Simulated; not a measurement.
# NaCl: a listed cell, distorted in several ways

How do energy, forces, pressure and gap of NaCl change under moves of single atoms, random distortions, further strains and shifts, swapped elements, distortions that keep the symmetry? Each case is one self-consistent run.

The COD cell was measured well above room temperature, so it is larger than a cold one.

Method: DFT PBEsol, scalar-relativistic, plane waves, PAW.

**1. The system as given**

It takes space group Fm-3m (No. 225, cubic). The conventional cell has a = 5.663 Å, b = 5.663 Å, c = 5.663 Å, α = 90.00°, β = 90.00°, γ = 90.00°. Na (site symmetry m-3m) has 6 Cl at 2.83 Å as nearest neighbours. Cl (site symmetry m-3m) has 6 Na at 2.83 Å as nearest neighbours.

As a file:

```cif
data_structure
_symmetry_space_group_name_H-M 'Fm-3m'
_symmetry_Int_Tables_number 225
_cell_length_a 5.6635
_cell_length_b 5.6635
_cell_length_c 5.6635
_cell_angle_alpha 90.000
_cell_angle_beta 90.000
_cell_angle_gamma 90.000
_cell_volume 181.66
loop_
_atom_site_label
_atom_site_type_symbol
_atom_site_symmetry_multiplicity
_atom_site_Wyckoff_symbol
_atom_site_fract_x
_atom_site_fract_y
_atom_site_fract_z
_atom_site_occupancy
Na1 Na 4 a 0.00000 0.00000 0.00000 1
Cl1 Cl 4 b 0.50000 0.00000 0.00000 1
```

The structure comes from the Crystallography Open Database.

**2. A change within the space group**

Against the listed cell: strain xx, yy, zz, yz, xz, xy = +4.2, +4.2, +4.2, +0.0, +0.0, +0.0 %.

Contents of input.yaml:

```yaml
crystal:
  lattice:
    - [0.0, 2.9510516275, 2.9510516275]
    - [2.9510516275, 0.0, 2.9510516275]
    - [2.9510516275, 2.9510516275, 0.0]
  atoms:
    - { symbol: Na, position: [0.0, 0.0, 0.0] }
    - { symbol: Cl, position: [0.5, 0.5, 0.5] }
basis:
  ecutwfc: 420
kpoints:
  mp_grid: { grid: [8, 8, 8] }
hamiltonian:
  xc: pbesol
scf:
  occupations: { method: gaussian, width: 0.02 }
output:
  forces: true
  stress: true
  eigenvalues: true
```

Output, cut to the lines that bear on the results:

```text
Warning: RAYON_NUM_THREADS=1 ignored (pool sized by the plan → 1); use --threads N
[...]
Pseudopotentials: kind: paw
Pseudopotential: Na, paw, valence charge 9, recommended cutoff 420 eV (normal), Na.paw
Pseudopotential: Cl, paw, valence charge 7, recommended cutoff 420 eV (normal), Cl.paw
Functional definition: PBEsol
[...]
Crystal: 2 atoms, lattice volume = 51.400 Å³
Basis set: ecut = 420 eV, 965 PW (Γ), exchange–correlation on 60×60×60 points (8 copies of the dense FFT grid, shifted against one another)
Bands: 12, of which v1, the nominal top of the filled ones, is band 8 counted from 1 (7 counted from 0)
Symmetry: 48 space group operations
Space group: Fm-3m (ITA 225), of the structure as read, at distance tolerance 3.7e-5 Å
k-points: 29 of 512
[...]
SCF iter   1: F=—  HF=-2540.213729 eV  |F-HF|=—  |Δ(HF+E_count)|=         —  Δρ=2.58e-3  dr2=3.89e-3  ethr=1.77e-3  ⟨swp⟩=6.0  Hψ=2007  notcnv=0
[...]
SCF iter   7: F=-2540.211039 eV  HF=-2540.211039 eV  |F-HF|=3.93e-8  |Δ(HF+E_count)|=   4.89e-7  Δρ=7.83e-6  dr2=5.68e-8  ethr=6.25e-10  ⟨swp⟩=3.0  Hψ=1244  notcnv=0
[...]
SCF converged after 7 iterations
Free energy (F): -2540.211039 eV
[...]
E sigma→0 (E₀):  -2540.211039 eV
Fermi energy:    2.351122 eV
[...]
--- Forces (eV/Å), atoms counted from 1 ---
  atom   1  Na    -0.00000000     0.00000000     0.00000000
  atom   2  Cl     0.00000000    -0.00000000     0.00000000
[...]
--- Stress (GPa, compression-positive) ---
       -2.805823       0.000000       0.000000
        0.000000      -2.805823       0.000000
        0.000000      -0.000000      -2.805823
  P = ⅓ Tr σ = -2.8058 GPa (-28.058 kbar)
--- Band table (eV; the first three rows and the last of 29) ---
  k-point 0: bands = ["-48.7710", "-20.8435", "-20.8435", "-20.8435", "-12.2626", "0.1071", "0.1071", "0.1071", "4.5951", "10.8591", "10.8591", "10.8591"]
[...]
```

Run time: 1.4 s. Hardware: 1 thread of an Arm CPU, shared host; peak memory 0.28 GiB.

**3. A change within the space group**

Against the listed cell: strain xx, yy, zz, yz, xz, xy = -0.7, -0.7, -0.7, +0.0, +0.0, +0.0 %.

input.yaml: that of step 2 with these lines changed.

```diff
@@ -2,5 +2,5 @@
   lattice:
-    - [0.0, 2.9510516275, 2.9510516275]
-    - [2.9510516275, 0.0, 2.9510516275]
-    - [2.9510516275, 2.9510516275, 0.0]
+    - [0.0, 2.81102159, 2.81102159]
+    - [2.81102159, 0.0, 2.81102159]
+    - [2.81102159, 2.81102159, 0.0]
   atoms:
```

Output, cut to the lines that bear on the results:

```text
Warning: RAYON_NUM_THREADS=1 ignored (pool sized by the plan → 1); use --threads N
[...]
Pseudopotentials: kind: paw
Pseudopotential: Na, paw, valence charge 9, recommended cutoff 420 eV (normal), Na.paw
Pseudopotential: Cl, paw, valence charge 7, recommended cutoff 420 eV (normal), Cl.paw
Functional definition: PBEsol
[...]
Crystal: 2 atoms, lattice volume = 44.424 Å³
Basis set: ecut = 420 eV, 893 PW (Γ), exchange–correlation on 54×54×54 points (8 copies of the dense FFT grid, shifted against one another)
Bands: 12, of which v1, the nominal top of the filled ones, is band 8 counted from 1 (7 counted from 0)
Symmetry: 48 space group operations
Space group: Fm-3m (ITA 225), of the structure as read, at distance tolerance 3.5e-5 Å
k-points: 29 of 512
[...]
SCF iter   1: F=—  HF=-2540.289113 eV  |F-HF|=—  |Δ(HF+E_count)|=         —  Δρ=2.82e-3  dr2=3.81e-3  ethr=1.77e-3  ⟨swp⟩=6.0  Hψ=2044  notcnv=0
[...]
SCF iter   6: F=-2540.286261 eV  HF=-2540.286261 eV  |F-HF|=5.11e-8  |Δ(HF+E_count)|=   2.93e-7  Δρ=1.09e-5  dr2=9.64e-8  ethr=6.25e-10  ⟨swp⟩=3.0  Hψ=1183  notcnv=0
[...]
SCF converged after 6 iterations
Free energy (F): -2540.286261 eV
[...]
E sigma→0 (E₀):  -2540.286261 eV
Fermi energy:    3.606231 eV
[...]
--- Forces (eV/Å), atoms counted from 1 ---
  atom   1  Na    -0.00000000     0.00000000    -0.00000000
  atom   2  Cl     0.00000000    -0.00000000     0.00000000
[...]
--- Stress (GPa, compression-positive) ---
       -0.269026       0.000000       0.000000
       -0.000000      -0.269026      -0.000000
        0.000000       0.000000      -0.269026
  P = ⅓ Tr σ = -0.2690 GPa (-2.690 kbar)
--- Band table (eV; the first three rows and the last of 29) ---
  k-point 0: bands = ["-47.4409", "-19.5190", "-19.5190", "-19.5190", "-11.5420", "1.1209", "1.1209", "1.1209", "6.0915", "12.0264", "12.0264", "12.0264"]
[...]
```

It took 1.2 s on 1 thread of an Arm CPU, shared host; peak memory 0.27 GiB.

**4. One atom moved**

What differs from the listed cell: atom 2 (Cl) moved by 0.09 Å.

Contents of input.yaml:

```yaml
crystal:
  lattice:
    - [0.0, 2.83175, 2.83175]
    - [2.83175, 0.0, 2.83175]
    - [2.83175, 2.83175, 0.0]
  atoms:
    - { symbol: Na, position: [0.0, 0.0, 0.0] }
    - { symbol: Cl, position: [0.4841087667, 0.5158912333, 0.5158912333] }
basis:
  ecutwfc: 420
kpoints:
  mp_grid: { grid: [8, 8, 8] }
hamiltonian:
  xc: pbesol
scf:
  occupations: { method: gaussian, width: 0.02 }
output:
  forces: true
  stress: true
  eigenvalues: true
  populations: true
```

Output, cut to the lines that bear on the results:

```text
Warning: RAYON_NUM_THREADS=1 ignored (pool sized by the plan → 1); use --threads N
[...]
Pseudopotentials: kind: paw
Pseudopotential: Na, paw, valence charge 9, recommended cutoff 420 eV (normal), Na.paw
Pseudopotential: Cl, paw, valence charge 7, recommended cutoff 420 eV (normal), Cl.paw
Functional definition: PBEsol
[...]
Crystal: 2 atoms, lattice volume = 45.415 Å³
Basis set: ecut = 420 eV, 893 PW (Γ), exchange–correlation on 54×54×54 points (8 copies of the dense FFT grid, shifted against one another)
Bands: 12, of which v1, the nominal top of the filled ones, is band 8 counted from 1 (7 counted from 0)
Symmetry: 8 space group operations
Space group: I4mm (ITA 107), of the structure as read, at distance tolerance 3.6e-5 Å
k-points: 59 of 512 (time reversal used)
[...]
SCF iter   1: F=—  HF=-2540.280852 eV  |F-HF|=—  |Δ(HF+E_count)|=         —  Δρ=2.78e-3  dr2=3.82e-3  ethr=1.77e-3  ⟨swp⟩=6.0  Hψ=4173  notcnv=0
[...]
SCF iter   7: F=-2540.278037 eV  HF=-2540.278037 eV  |F-HF|=9.41e-10  |Δ(HF+E_count)|=   6.81e-8  Δρ=1.99e-6  dr2=3.26e-9  ethr=6.25e-10  ⟨swp⟩=4.0  Hψ=2119  notcnv=0
[...]
SCF converged after 7 iterations
Free energy (F): -2540.278037 eV
[...]
E sigma→0 (E₀):  -2540.278037 eV
Fermi energy:    3.398929 eV
[...]
--- Forces (eV/Å), atoms counted from 1 ---
  atom   1  Na     0.11183785     0.00000000     0.00000000
  atom   2  Cl    -0.11185136     0.00000000     0.00000000
[...]
--- Stress (GPa, compression-positive) ---
       -0.506576       0.000000       0.000000
        0.000000      -0.798663      -0.000000
        0.000000      -0.000000      -0.798663
  P = ⅓ Tr σ = -0.7013 GPa (-7.013 kbar)
--- Band table (eV; the first three rows and the last of 59) ---
  k-point 0: bands = ["-47.6469", "-19.7248", "-19.7241", "-19.7241", "-11.6599", "0.9498", "0.9528", "0.9528", "5.8450", "11.8435", "11.8435", "11.8457"]
[...]
--- Löwdin populations: 2 sites ---
  site symbol       q [e]
     0     Na      8.3065
     1     Cl      7.6535
  spilling = 0.002503 (of n_electrons = 16.000000)
```

Wall time 4.4 s (1 thread of an Arm CPU, shared host); peak memory 0.31 GiB.

By site:

```csv
atom,Löwdin electrons
Na1,8.31
Cl2,7.65
```

Sizes of the forces (eV/Å): Na1 0.11, Cl2 0.11.

**5. A distortion of lower symmetry**

Against the listed cell: strain xx, yy, zz, yz, xz, xy = -0.7, -0.7, -0.7, +4.0, +4.0, -4.0 %.

Contents of input.yaml:

```yaml
crystal:
  lattice:
    - [0.0, 2.925367655, 2.925367655]
    - [2.925367655, 0.0, 2.925367655]
    - [2.698827655, 2.698827655, 0.22654]
  atoms:
    - { symbol: Na, position: [0.0, 0.0, 0.0] }
    - { symbol: Cl, position: [0.5, 0.5, 0.5] }
basis:
  ecutwfc: 420
kpoints:
  mp_grid: { grid: [8, 8, 8] }
hamiltonian:
  xc: pbesol
scf:
  occupations: { method: gaussian, width: 0.02 }
output:
  forces: true
  stress: true
  eigenvalues: true
```

Output, cut to the lines that bear on the results:

```text
Warning: RAYON_NUM_THREADS=1 ignored (pool sized by the plan → 1); use --threads N
[...]
Pseudopotentials: kind: paw
Pseudopotential: Na, paw, valence charge 9, recommended cutoff 420 eV (normal), Na.paw
Pseudopotential: Cl, paw, valence charge 7, recommended cutoff 420 eV (normal), Cl.paw
Functional definition: PBEsol
[...]
Crystal: 2 atoms, lattice volume = 44.253 Å³
Basis set: ecut = 420 eV, 885 PW (Γ), exchange–correlation on 60×60×54 points (8 copies of the dense FFT grid, shifted against one another)
Bands: 12, of which v1, the nominal top of the filled ones, is band 8 counted from 1 (7 counted from 0)
Symmetry: 12 space group operations
Space group: R-3m (ITA 166), of the structure as read, at distance tolerance 3.5e-5 Å
k-points: 65 of 512
[...]
SCF iter   1: F=—  HF=-2540.260298 eV  |F-HF|=—  |Δ(HF+E_count)|=         —  Δρ=2.86e-3  dr2=3.90e-3  ethr=1.77e-3  ⟨swp⟩=6.0  Hψ=4552  notcnv=0
[...]
SCF iter   7: F=-2540.257397 eV  HF=-2540.257397 eV  |F-HF|=1.42e-9  |Δ(HF+E_count)|=   2.39e-8  Δρ=1.86e-6  dr2=2.83e-9  ethr=6.25e-10  ⟨swp⟩=4.0  Hψ=2064  notcnv=0
[...]
SCF converged after 7 iterations
Free energy (F): -2540.257397 eV
[...]
E sigma→0 (E₀):  -2540.257397 eV
Fermi energy:    3.770001 eV
[...]
--- Forces (eV/Å), atoms counted from 1 ---
  atom   1  Na     0.00000000    -0.00000000     0.00000000
  atom   2  Cl    -0.00000000     0.00000000    -0.00000000
[...]
--- Stress (GPa, compression-positive) ---
       -0.254836       0.786576      -0.786576
        0.786576      -0.254836      -0.786576
       -0.786576      -0.786576      -0.254836
  P = ⅓ Tr σ = -0.2548 GPa (-2.548 kbar)
--- Band table (eV; the first three rows and the last of 65) ---
  k-point 0: bands = ["-47.4387", "-19.5249", "-19.5112", "-19.5112", "-11.4967", "1.0609", "1.0609", "1.4477", "6.0923", "11.5385", "11.5385", "13.3976"]
[...]
```

Run time: 2.1 s. Hardware: 1 thread of an Arm CPU, shared host; peak memory 0.3 GiB.

[end of part 1 of 2]
